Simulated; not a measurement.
Runs of the program on SnCl. Symmetry: P6_3mc, No. 186, hexagonal system. The conventional cell has a = 3.498 Å, b = 3.498 Å, c = 10.062 Å, α = 90.00°, β = 90.00°, γ = 120.00°. Around Sn (site symmetry 3m) lie 1 Cl at 2.68 Å. Cl (site symmetry 3m) is surrounded by 1 Sn at 2.68 Å. The cell comes from a database or a generator and needn't be the stable form of this composition.

| level | spin | cell | k mesh | smearing | target pressure (GPa) | gap on the mesh (eV) | pressure (GPa) | relaxed volume (Å³/atom) |
| --- | --- | --- | --- | --- | --- | --- | --- | --- |
| revPBE | SOC, no magnetisation | relaxed | 7 × 7 × 3 | gaussian 0.05 eV | - | none | 0.0 | (a) |
| PBE | off | relaxed to 10 GPa | 9 × 9 × 3 | fermi-dirac 0.05 eV | 10 | none | 10.0 | - |
| PBE | off | relaxed to 30 GPa | 9 × 9 × 3 | fermi-dirac 0.05 eV | 30 | none | 30.0 | - |
| PBE | off | relaxed to 5 GPa | 9 × 9 × 3 | fermi-dirac 0.05 eV | 5 | none | 5.0 | - |
| PBE | off | relaxed | 9 × 9 × 3 | fermi-dirac 0.05 eV | 0 | none | 0.0 | 27.14 |
| PBE | off | relaxed to 2 GPa | 9 × 9 × 3 | fermi-dirac 0.05 eV | 2 | none | 2.0 | - |
| PBE | off | relaxed to 20 GPa | 9 × 9 × 3 | fermi-dirac 0.05 eV | 20 | none | 20.0 | - |

Alike in all rows: task relaxation of cell and atoms; potentials or basis built-in PAW; cutoff (eV) 420.

Task: Fill in the values left out.

Result: (a) 29.07.

Caveats: the plane-wave basis is chosen anew once the cell has moved, so the energies of steps on either side of that aren't comparable; the volume moved by over 15 % (some runs); the PAW data sets come from PBE, with cores solved anew for the run's functional, which leaves a small shift of forces and pressure (some runs).

A k mesh can miss the band edges, and rows without SOC leave out spin-orbit coupling on Sn.

A gap of «none» marks a metal or a gap under the smearing width.

Wall times with 4 atoms in the input: PBE cell relaxation (6 runs), 20 to 27 s each on 2 threads of Arm Neoverse V2; revPBE cell relaxation with spin-orbit coupling, 81 s on 2 threads of Intel Xeon Platinum 8259CL (Skylake/Cascade Lake). Launch command: `dft run input.yaml --threads 2 --pin off --max-ram 5632MiB --backend cpu --events-out ev --progress --plain --runs-dir out`. Each time covers all that its run computed. The hosts were shared with other jobs. The program was a development build.
